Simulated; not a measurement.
# C2H5AlS: one molecule under many settings

How do the results and run time of C2H5AlS respond when the settings are drawn wide?

Method: the settings change from run to run; program: unnamed code, Gaussian basis.

## Step 1: The relaxed structure

An earlier PBE0-D4 in a triple-zeta def2 set relaxation fixed the geometry.

9 atoms, charge 0, spin multiplicity 1.

Atoms are counted from 1 here; the program's logs count them from 0.

Bond lengths: C1–Al2 1.954 Å, C1–S4 1.831 Å, C1–H5 1.092 Å, C1–H6 1.092 Å, Al2–C3 1.954 Å, Al2–H7 1.590 Å, C3–S4 1.831 Å, C3–H8 1.092 Å, C3–H9 1.092 Å. Angles: Al2–C1–S4 87.3°, Al2–C1–H5 118.1°, Al2–C1–H6 118.2°, S4–C1–H5 111.5°, S4–C1–H6 111.5°, H5–C1–H6 108.6°, C1–Al2–C3 88.8°, C1–Al2–H7 135.6°, C3–Al2–H7 135.6°, Al2–C3–S4 87.3°, Al2–C3–H8 118.1°, Al2–C3–H9 118.2°, S4–C3–H8 111.5°, S4–C3–H9 111.5°, H8–C3–H9 108.6°, C1–S4–C3 96.6°.

## Step 2: BHLYP/ANO-RCC-VTZP

Options: charge +1, multiplicity 2, D3(BJ) dispersion, the search for lower states set to off.

The input, in.yaml:

```yaml
crystal:
  periodic: [false, false, false]
  atoms:
    - {symbol: C, position_ang: [-0.573633, 0.949728, -0.844152]}
    - {symbol: Al, position_ang: [1.063189, 0.044030, -0.281272]}
    - {symbol: C, position_ang: [0.005010, -0.986963, 0.996861]}
    - {symbol: S, position_ang: [-1.460715, -0.075810, 0.385942]}
    - {symbol: H, position_ang: [-0.941381, 0.767323, -1.856295]}
    - {symbol: H, position_ang: [-0.675092, 2.014759, -0.624243]}
    - {symbol: H, position_ang: [2.597818, 0.114267, -0.689713]}
    - {symbol: H, position_ang: [-0.095996, -2.062146, 0.833390]}
    - {symbol: H, position_ang: [0.169301, -0.811386, 2.062284]}
basis:
  gaussian: {orbitals: ANO-RCC-VTZP}
total_charge: 1
magnetization: {spin_polarized: true, initial_magnetization: 1}
hamiltonian: {xc: {name: BHLYP}, dispersion: d3bj}
scf: {lower_state_search: off}
output: {forces: true}
```

Started as:

```
> dft run in.yaml --threads 2 --pin off --events-out ev --progress --plain --max-ram 4352MiB
```

What it wrote, cut to the lines that bear on the results:

```text
Functional definition: BHLYP
  name "BHLYP"
  cite "Becke, J. Chem. Phys. 98, 1372 (1993) doi:10.1063/1.464304"
  cite "Becke, Phys. Rev. A 38, 3098 (1988) doi:10.1103/PhysRevA.38.3098"
  cite "Lee, Yang & Parr, Phys. Rev. B 37, 785 (1988) doi:10.1103/PhysRevB.37.785"
[...]
1638 factors; their error is unknown
[...]
mean field -19621.67627164 eV, -721.0833029329 hartree, gradient 8.3e-6 eV, S^2 0.757568; 0 other end points of the search recorded, 0 dependent functions left out
[...]
reference -19621.67646324 eV, -721.0833099739 hartree; 23, 22 occupied and 175, 176 virtual orbitals, 1638 factors
Total energy: -19621.99707014 eV, -721.0950920604 hartree
Relativity: scalar
Atom 0 at    -0.573633     0.949728    -0.844152 Å, force     0.113587    -0.351901     0.331343 eV/Å
Atom 1 at     1.063189     0.044030    -0.281272 Å, force     1.910327     0.090843    -0.504817 eV/Å
Atom 2 at     0.005010    -0.986963     0.996861 Å, force    -0.096556     0.351423    -0.337231 eV/Å
Atom 3 at    -1.460715    -0.075810     0.385942 Å, force    -0.175926    -0.010202     0.044548 eV/Å
Atom 4 at    -0.941381     0.767323    -1.856295 Å, force    -0.218852    -0.012718     0.354051 eV/Å
Atom 5 at    -0.675092     2.014759    -0.624243 Å, force    -0.275150    -0.298771     0.071035 eV/Å
Atom 6 at     2.597818     0.114267    -0.689713 Å, force    -0.593138    -0.027173     0.157818 eV/Å
Atom 7 at    -0.095996    -2.062146     0.833390 Å, force    -0.303967     0.272180     0.083233 eV/Å
Atom 8 at     0.169301    -0.811386     2.062284 Å, force    -0.360326    -0.013681    -0.199980 eV/Å
Dipole moment:    -0.013578     0.000150     0.004420 e Å
Checks for a lower state left out: stability, starts, cluster_reference, orbital_swaps, neighbouring_geometries, increment
```

Wall time 16 s (2 threads of Arm Neoverse V1, shared host); peak memory 0.77 GiB.

Largest force 1.978 eV/Å, ⟨S²⟩ 0.758.

## Step 3: wPBEh/cc-pVTZ-DK

Options: atoms shaken by 0.03 Å.

The input, in.yaml:

```yaml
crystal:
  periodic: [false, false, false]
  atoms:
    - {symbol: C, position_ang: [-0.562321, 0.916569, -0.858782]}
    - {symbol: Al, position_ang: [1.036885, 0.054125, -0.235561]}
    - {symbol: C, position_ang: [0.021201, -0.972507, 0.995644]}
    - {symbol: S, position_ang: [-1.446991, -0.099676, 0.388873]}
    - {symbol: H, position_ang: [-0.967222, 0.721528, -1.879018]}
    - {symbol: H, position_ang: [-0.623393, 2.005628, -0.629158]}
    - {symbol: H, position_ang: [2.626474, 0.089345, -0.642423]}
    - {symbol: H, position_ang: [-0.076078, -2.042059, 0.859226]}
    - {symbol: H, position_ang: [0.158731, -0.890519, 2.050206]}
basis:
  gaussian: {orbitals: cc-pVTZ-DK}
hamiltonian: {xc: {name: wPBEh}}
```

Launched as before.

What it wrote, cut to the lines that bear on the results:

```text
Functional definition: wPBEh
  name "wPBEh"
  cite "Heyd, Scuseria & Ernzerhof, J. Chem. Phys. 118, 8207 (2003) doi:10.1063/1.1564060"
  cite "Krukau, Vydrov, Izmaylov & Scuseria, J. Chem. Phys. 125, 224106 (2006) doi:10.1063/1.2404663"
  cite "Heyd & Scuseria, J. Chem. Phys. 120, 7274 (2004) doi:10.1063/1.1668634"
  cite "Ernzerhof & Perdew, J. Chem. Phys. 109, 3313 (1998) doi:10.1063/1.476928"
  cite "Perdew, Burke & Ernzerhof, Phys. Rev. Lett. 77, 3865 (1996) doi:10.1103/PhysRevLett.77.3865"
  parent pbe
[...]
1221 factors; their error is unknown
108 factors; integrals over basis functions are off by at most 4.9e-7 eV
[...]
mean field -19622.54757780 eV, -721.1153228436 hartree, gradient 5.2e-5 eV, S^2 0.000000; 0 other end points of the search recorded, 0 dependent functions left out
reference -19622.54762094 eV, -721.1153244290 hartree; 23, 23 occupied and 175, 175 virtual orbitals, 1221 factors
Total energy: -19622.54762094 eV, -721.1153244290 hartree
Relativity: scalar
```

Wall time 4.2 s (2 threads of Arm Neoverse V1, shared host).

## Step 4: PBE-QIDH/def2-TZVP

The input, in.yaml:

```yaml
crystal:
  periodic: [false, false, false]
  atoms:
    - {symbol: C, position_ang: [-0.573633, 0.949728, -0.844152]}
    - {symbol: Al, position_ang: [1.063189, 0.044030, -0.281272]}
    - {symbol: C, position_ang: [0.005010, -0.986963, 0.996861]}
    - {symbol: S, position_ang: [-1.460715, -0.075810, 0.385942]}
    - {symbol: H, position_ang: [-0.941381, 0.767323, -1.856295]}
    - {symbol: H, position_ang: [-0.675092, 2.014759, -0.624243]}
    - {symbol: H, position_ang: [2.597818, 0.114267, -0.689713]}
    - {symbol: H, position_ang: [-0.095996, -2.062146, 0.833390]}
    - {symbol: H, position_ang: [0.169301, -0.811386, 2.062284]}
basis:
  gaussian: {orbitals: def2-TZVP}
hamiltonian: {xc: {name: PBE-QIDH}}
```

The command is unchanged.

What it wrote, cut to the lines that bear on the results:

```text
Functional definition: PBE-QIDH
  name "PBE-QIDH"
  cite "Brémond, Sancho-García, Pérez-Jiménez & Adamo, J. Chem. Phys. 141, 031101 (2014) doi:10.1063/1.4890314"
  cite "Perdew, Burke & Ernzerhof, Phys. Rev. Lett. 77, 3865 (1996) doi:10.1103/PhysRevLett.77.3865"
[...]
1095 factors; integrals over basis functions are off by at most 1.2e-3 eV
[...]
mean field -19567.90008746 eV, -719.1070646151 hartree, gradient 5.6e-6 eV, S^2 0.000000; 0 other end points of the search recorded, 0 dependent functions left out
12 core orbitals not correlated: weight in the atoms' cores, before any rotation towards them, 1.000 or more for the frozen orbitals, at most 0.000 for the correlated occupied ones
reference -19567.90010033 eV, -719.1070650879 hartree; 11, 11 occupied and 143, 143 virtual orbitals, 1095 factors
second order -17.79243518 eV of doubles, -0.00000000 eV of singles
Total energy: -19573.83091205 eV, -719.3250183989 hartree
```

It took 5.5 s on 2 threads of Arm Neoverse V1, shared host.

## Step 5: B97M-V/6-31++G**

This run has relativity set to scalar.

Edit in.yaml of step 4 so:

```diff
@@ -13,3 +13,3 @@
 basis:
-  gaussian: {orbitals: def2-TZVP}
-hamiltonian: {xc: {name: PBE-QIDH}}
+  gaussian: {orbitals: "6-31++G**"}
+hamiltonian: {xc: {name: B97M-V}, pseudopotentials: {relativity: scalar}}
```

Launched as before.

What it wrote, cut to the lines that bear on the results:

```text
Functional definition: B97M-V
  name "B97M-V"
  cite "Mardirossian & Head-Gordon, J. Chem. Phys. 142, 074111 (2015) doi:10.1063/1.4907719"
  cite "Becke, J. Chem. Phys. 107, 8554 (1997) doi:10.1063/1.475007"
  cite "Vydrov & Van Voorhis, J. Chem. Phys. 133, 244103 (2010) doi:10.1063/1.3521275"
  # Of w^i u^j: cxij and so on, Table III.
[...]
  gx(w, u) = cx00 + cx01*u + cx02*u^2 + (cx10 + cx11*u)*w
  gss(w, u) = css00 + css02*u^2 + css10*w + (css32*w^3 + css42*w^4)*u^2
  gos(w, u) = cos00 + cos01*u + cos03*u^3 + cos10*w + cos32*w^3*u^2
[...]
      + integral(e_c_pw_mod_opposite_spin*gos(b97_w_opposite, b97_u_opposite)) + vv10(b, c)
1166 factors; their error is unknown
[...]
mean field -19620.18669669 eV, -721.0285620631 hartree, gradient 3.4e-6 eV, S^2 0.000000; 0 other end points of the search recorded, 0 dependent functions left out
reference -19620.18682007 eV, -721.0285665975 hartree; 23, 23 occupied and 91, 91 virtual orbitals, 1166 factors
Total energy: -19620.18682007 eV, -721.0285665975 hartree
Relativity: scalar
```

Wall time 8.5 s (2 threads of Arm Neoverse V1, shared host).

## Step 6: RPBE/6-31G

This run has atoms shaken by 0.15 Å, D4 dispersion.

The input, in.yaml:

```yaml
crystal:
  periodic: [false, false, false]
  atoms:
    - {symbol: C, position_ang: [-0.415333, 0.842460, -0.747972]}
    - {symbol: Al, position_ang: [0.691918, 0.440250, -0.361101]}
    - {symbol: C, position_ang: [-0.112110, -1.028161, 1.127365]}
    - {symbol: S, position_ang: [-1.664551, 0.150095, 0.494471]}
    - {symbol: H, position_ang: [-1.180748, 0.539833, -1.789711]}
    - {symbol: H, position_ang: [-0.634394, 1.836928, -0.454133]}
    - {symbol: H, position_ang: [2.660378, 0.133715, -0.679985]}
    - {symbol: H, position_ang: [0.201596, -1.941854, 0.882372]}
    - {symbol: H, position_ang: [0.222708, -0.863763, 2.158271]}
basis:
  gaussian: {orbitals: 6-31G}
hamiltonian: {xc: {name: RPBE}, dispersion: d4}
output: {forces: true}
```

Launched as before.

What it wrote, cut to the lines that bear on the results:

```text
Functional definition: RPBE
  name "RPBE"
  cite "Hammer, Hansen & Nørskov, Phys. Rev. B 59, 7413 (1999) doi:10.1103/PhysRevB.59.7413"
  cite "Perdew, Burke & Ernzerhof, Phys. Rev. Lett. 77, 3865 (1996) doi:10.1103/PhysRevLett.77.3865"
[...]
697 factors; integrals over basis functions are off by at most 2.2e-4 eV
[...]
mean field -19567.37364223 eV, -719.0877181098 hartree, gradient 3.2e-5 eV, S^2 0.000000; 0 other end points of the search recorded, 0 dependent functions left out
[...]
reference -19567.37368247 eV, -719.0877195887 hartree; 23, 23 occupied and 31, 31 virtual orbitals, 697 factors
Total energy: -19568.16076419 eV, -719.1166443082 hartree
Atom 0 at    -0.415333     0.842460    -0.747972 Å, force   -54.747411    17.917389   -21.033101 eV/Å
Atom 1 at     0.691918     0.440250    -0.361101 Å, force    54.951808   -22.163440    19.032722 eV/Å
Atom 2 at    -0.112110    -1.028161     1.127365 Å, force     0.697902     6.466517     0.577396 eV/Å
Atom 3 at    -1.664551     0.150095     0.494471 Å, force    -0.279907    -2.645158     1.646206 eV/Å
Atom 4 at    -1.180748     0.539833    -1.789711 Å, force     2.594713     1.744311     2.346877 eV/Å
Atom 5 at    -0.634394     1.836928    -0.454133 Å, force    -0.445680     2.192325    -1.123483 eV/Å
Atom 6 at     2.660378     0.133715    -0.679985 Å, force    -1.925938     0.715969     0.088041 eV/Å
Atom 7 at     0.201596    -1.941854     0.882372 Å, force    -0.137203    -4.705106    -1.858973 eV/Å
Atom 8 at     0.222708    -0.863763     2.158271 Å, force    -0.708284     0.477194     0.324315 eV/Å
Dipole moment:    -0.153915     0.342283    -0.213493 e Å
```

Wall time 1.4 s (2 threads of Arm Neoverse V1, shared host).

Largest force 62.235 eV/Å, dipole 2.07 D.

## Step 7: wPBEh/cc-pVTZ

This run has charge -1, multiplicity 2, restricted open-shell orbitals, atoms shaken by 0.15 Å.

The input, in.yaml:

```yaml
crystal:
  periodic: [false, false, false]
  atoms:
    - {symbol: C, position_ang: [-0.374506, 0.992813, -0.766788]}
    - {symbol: Al, position_ang: [0.961216, -0.051579, -0.332846]}
    - {symbol: C, position_ang: [0.097308, -1.095816, 1.164443]}
    - {symbol: S, position_ang: [-1.386466, 0.109972, 0.449422]}
    - {symbol: H, position_ang: [-0.857490, 0.810823, -1.993407]}
    - {symbol: H, position_ang: [-0.821745, 2.122650, -0.428655]}
    - {symbol: H, position_ang: [2.551143, 0.079913, -0.846528]}
    - {symbol: H, position_ang: [-0.250780, -2.165009, 0.596863]}
    - {symbol: H, position_ang: [0.150351, -1.039354, 1.946687]}
basis:
  gaussian: {orbitals: cc-pVTZ}
total_charge: -1
magnetization: {spin_polarized: false, initial_magnetization: 1}
hamiltonian: {xc: {name: wPBEh}}
```

Same command.

What it wrote, cut to the lines that bear on the results:

```text
Functional definition: wPBEh
  name "wPBEh"
  cite "Heyd, Scuseria & Ernzerhof, J. Chem. Phys. 118, 8207 (2003) doi:10.1063/1.1564060"
  cite "Krukau, Vydrov, Izmaylov & Scuseria, J. Chem. Phys. 125, 224106 (2006) doi:10.1063/1.2404663"
  cite "Heyd & Scuseria, J. Chem. Phys. 120, 7274 (2004) doi:10.1063/1.1668634"
  cite "Ernzerhof & Perdew, J. Chem. Phys. 109, 3313 (1998) doi:10.1063/1.476928"
  cite "Perdew, Burke & Ernzerhof, Phys. Rev. Lett. 77, 3865 (1996) doi:10.1103/PhysRevLett.77.3865"
  parent pbe
[...]
1215 factors; their error is unknown
110 factors; integrals over basis functions are off by at most 5.8e-7 eV
[...]
mean field -19574.65585604 eV, -719.3553345312 hartree, gradient 7.0e-5 eV, S^2 0.750000; 4 other end points of the search recorded, 0 dependent functions left out
reference -19574.65590151 eV, -719.3553362021 hartree; 24, 23 occupied and 174, 175 virtual orbitals, 1215 factors
Total energy: -19574.65590151 eV, -719.3553362021 hartree
```

Run time: 12 s. Hardware: 2 threads of Arm Neoverse V1, shared host; peak memory 0.58 GiB.

## Step 8: r2SCANh/cc-pVTZ-DK

This run has atoms shaken by 0.08 Å, high accuracy, the search for lower states set to light.

The input, in.yaml:

```yaml
crystal:
  periodic: [false, false, false]
  atoms:
    - {symbol: C, position_ang: [-0.678471, 0.847930, -0.888373]}
    - {symbol: Al, position_ang: [1.087973, 0.090456, -0.327396]}
    - {symbol: C, position_ang: [-0.062978, -0.973467, 0.966307]}
    - {symbol: S, position_ang: [-1.305290, -0.082163, 0.353543]}
    - {symbol: H, position_ang: [-0.948457, 0.776336, -1.832457]}
    - {symbol: H, position_ang: [-0.708186, 1.997845, -0.522628]}
    - {symbol: H, position_ang: [2.504548, 0.091465, -0.780371]}
    - {symbol: H, position_ang: [-0.101419, -2.074409, 0.854484]}
    - {symbol: H, position_ang: [0.109413, -0.677719, 1.974203]}
basis:
  gaussian: {orbitals: cc-pVTZ-DK}
hamiltonian: {xc: {name: r2SCANh}}
accuracy: high
scf: {lower_state_search: light}
output: {forces: true}
```

Same command.

What it wrote, cut to the lines that bear on the results:

```text
Functional definition: r2SCANh
  name "r2SCANh"
  cite "Bursch, Neugebauer, Ehlert & Grimme, J. Chem. Phys. 156, 134105 (2022) doi:10.1063/5.0086040"
  cite "Furness, Kaplan, Ning, Perdew & Sun, J. Phys. Chem. Lett. 11, 8208 (2020) doi:10.1021/acs.jpclett.0c02405"
  cite "Furness, Kaplan, Ning, Perdew & Sun, J. Phys. Chem. Lett. 11, 9248 (2020) doi:10.1021/acs.jpclett.0c03077"
  parent r2scan
[...]
3507 factors; integrals over basis functions are off by at most 3.8e-9 eV
[...]
mean field -19626.58377270 eV, -721.2636502706 hartree, gradient 8.8e-8 eV, S^2 0.000000; 0 other end points of the search recorded, 0 dependent functions left out
[...]
reference -19626.58377360 eV, -721.2636503035 hartree; 23, 23 occupied and 175, 175 virtual orbitals, 3507 factors
Total energy: -19626.58377360 eV, -721.2636503035 hartree
Relativity: scalar
Atom 0 at    -0.678471     0.847930    -0.888373 Å, force     4.080226     4.839391     3.544374 eV/Å
Atom 1 at     1.087973     0.090456    -0.327396 Å, force    -1.989256    -0.531369     0.469401 eV/Å
Atom 2 at    -0.062978    -0.973467     0.966307 Å, force     4.024629    -1.885972     0.198866 eV/Å
Atom 3 at    -1.305290    -0.082163     0.353543 Å, force    -6.518713    -0.078107     0.728981 eV/Å
Atom 4 at    -0.948457     0.776336    -1.832457 Å, force    -1.683793    -0.510214    -4.320835 eV/Å
Atom 5 at    -0.708186     1.997845    -0.522628 Å, force     0.078933    -2.185238    -1.302063 eV/Å
Atom 6 at     2.504548     0.091465    -0.780371 Å, force     1.605468     0.110127    -0.438973 eV/Å
Atom 7 at    -0.101419    -2.074409     0.854484 Å, force     0.028987     0.527852     0.098768 eV/Å
Atom 8 at     0.109413    -0.677719     1.974203 Å, force     0.373520    -0.286470     1.021481 eV/Å
Dipole moment:     0.498252     0.071897    -0.107261 e Å
```

It took 37 s on 2 threads of Arm Neoverse V1, shared host; peak memory 1.2 GiB.

Largest force 7.255 eV/Å, dipole 2.47 D.

## Step 9: B3LYP5/def2-TZVPD

Set apart from the defaults: the search for lower states set to full.

The input, in.yaml:

```yaml
crystal:
  periodic: [false, false, false]
  atoms:
    - {symbol: C, position_ang: [-0.573633, 0.949728, -0.844152]}
    - {symbol: Al, position_ang: [1.063189, 0.044030, -0.281272]}
    - {symbol: C, position_ang: [0.005010, -0.986963, 0.996861]}
    - {symbol: S, position_ang: [-1.460715, -0.075810, 0.385942]}
    - {symbol: H, position_ang: [-0.941381, 0.767323, -1.856295]}
    - {symbol: H, position_ang: [-0.675092, 2.014759, -0.624243]}
    - {symbol: H, position_ang: [2.597818, 0.114267, -0.689713]}
    - {symbol: H, position_ang: [-0.095996, -2.062146, 0.833390]}
    - {symbol: H, position_ang: [0.169301, -0.811386, 2.062284]}
basis:
  gaussian: {orbitals: def2-TZVPD}
hamiltonian: {xc: {name: B3LYP5}}
scf: {lower_state_search: full}
```

Launched as before.

What it wrote, cut to the lines that bear on the results:

```text
Functional definition: B3LYP5
  name "B3LYP5"
  cite "Stephens, Devlin, Chabalowski & Frisch, J. Phys. Chem. 98, 11623 (1994) doi:10.1021/j100096a001"
  cite "Becke, Phys. Rev. A 38, 3098 (1988) doi:10.1103/PhysRevA.38.3098"
  cite "Lee, Yang & Parr, Phys. Rev. B 37, 785 (1988) doi:10.1103/PhysRevB.37.785"
  cite "Vosko, Wilk & Nusair, Can. J. Phys. 58, 1200 (1980) doi:10.1139/p80-159"
[...]
1179 factors; their error is unknown
[...]
mean field -19585.08029393 eV, -719.7384255578 hartree, gradient 5.3e-5 eV, S^2 0.000000; 0 other end points of the search recorded, 0 dependent functions left out
reference -19585.08059678 eV, -719.7384366871 hartree; 23, 23 occupied and 185, 185 virtual orbitals, 1179 factors
Total energy: -19585.08059678 eV, -719.7384366871 hartree
```

Run time: 5.5 s. Hardware: 2 threads of Arm Neoverse V1, shared host.

## Step 10: BLYP/pcseg-2

Set apart from the defaults: coordinates scaled by 0.92, a grid of angular degree 23, D4 dispersion, the search for lower states set to light.

The input, in.yaml:

```yaml
crystal:
  periodic: [false, false, false]
  atoms:
    - {symbol: C, position_ang: [-0.527743, 0.873750, -0.776620]}
    - {symbol: Al, position_ang: [0.978134, 0.040507, -0.258770]}
    - {symbol: C, position_ang: [0.004609, -0.908006, 0.917112]}
    - {symbol: S, position_ang: [-1.343858, -0.069745, 0.355066]}
    - {symbol: H, position_ang: [-0.866070, 0.705937, -1.707791]}
    - {symbol: H, position_ang: [-0.621085, 1.853578, -0.574303]}
    - {symbol: H, position_ang: [2.389992, 0.105125, -0.634536]}
    - {symbol: H, position_ang: [-0.088316, -1.897174, 0.766719]}
    - {symbol: H, position_ang: [0.155757, -0.746476, 1.897301]}
basis:
  gaussian: {orbitals: pcseg-2, final_grid: {core_spheres: 8, valence_spheres: 7, degree: 23}}
hamiltonian: {xc: {name: BLYP}, dispersion: d4}
scf: {lower_state_search: light}
```

Launched as before.

What it wrote:

```text
Functional definition: BLYP
  name "BLYP"
  cite "Becke, Phys. Rev. A 38, 3098 (1988) doi:10.1103/PhysRevA.38.3098"
  cite "Lee, Yang & Parr, Phys. Rev. B 37, 785 (1988) doi:10.1103/PhysRevB.37.785"
  parameter beta = 0.0042
  parameter a = 0.04918
  parameter b = 0.132
  parameter c = 0.2533
  parameter d = 0.349
  exchange = b88_x(beta = beta)
  correlation = lyp_c(a = a, b = b, c = c, d = d)
1090 factors; their error is unknown
mean field evaluation 1: about -19562.8353 eV, gradient 1.0e2 eV
mean field evaluation 2: about -19501.9623 eV, gradient 1.6e2 eV
mean field evaluation 4: about -19585.5239 eV, gradient 1.1e1 eV
mean field evaluation 8: about -19585.8233 eV, gradient 2.4e-1 eV
mean field evaluation 16: about -19585.7824 eV, gradient 1.6e-4 eV
mean field -19585.78238539 eV, -719.7642269431 hartree, gradient 7.5e-6 eV, S^2 0.000000; 0 other end points of the search recorded, 0 dependent functions left out
reference -19585.78273461 eV, -719.7642397764 hartree; 23, 23 occupied and 175, 175 virtual orbitals, 1090 factors
Total energy: -19586.25515824 eV, -719.7816010247 hartree
```

Wall time 2.1 s (2 threads of Arm Neoverse V1, shared host).

## Step 11: All runs side by side

```tsv
level	charge	multiplicity	geometry	functions	energy (eV)	time
BHLYP/ANO-RCC-VTZP	1	2	relaxed	198	-19621.997	16 s
wPBEh/cc-pVTZ-DK	0	1	shaken	198	-19622.548	4.2 s
PBE-QIDH/def2-TZVP	0	1	relaxed	166	-19573.831	5.5 s
B97M-V/6-31++G**	0	1	relaxed	114	-19620.187	8.5 s
RPBE/6-31G	0	1	shaken	54	-19568.161	1.4 s
wPBEh/cc-pVTZ	-1	2	shaken	198	-19574.656	12 s
r2SCANh/cc-pVTZ-DK	0	1	shaken	198	-19626.584	37 s
B3LYP5/def2-TZVPD	0	1	relaxed	208	-19585.081	5.5 s
BLYP/pcseg-2	0	1	scaled	198	-19586.255	2.1 s
```

## Step 12: Outcome

```
                                         quantity                     value
                                             runs                         9
                                         quickest         RPBE/6-31G, 1.4 s
                                          slowest  r2SCANh/cc-pVTZ-DK, 37 s
spread of total energies, same state and geometry                   46.4 eV
```

What this shows: Run time spans a factor of 27, from RPBE/6-31G to r2SCANh/cc-pVTZ-DK. The jobs differ in tasks and options as well as level. The totals spread over 46 eV; they can't be compared across methods or bases. Some of these runs are scalar-relativistic and others not, which shifts the totals of all-electron atoms past neon by eV; core potentials, where a basis has them, take the core out of the total altogether.
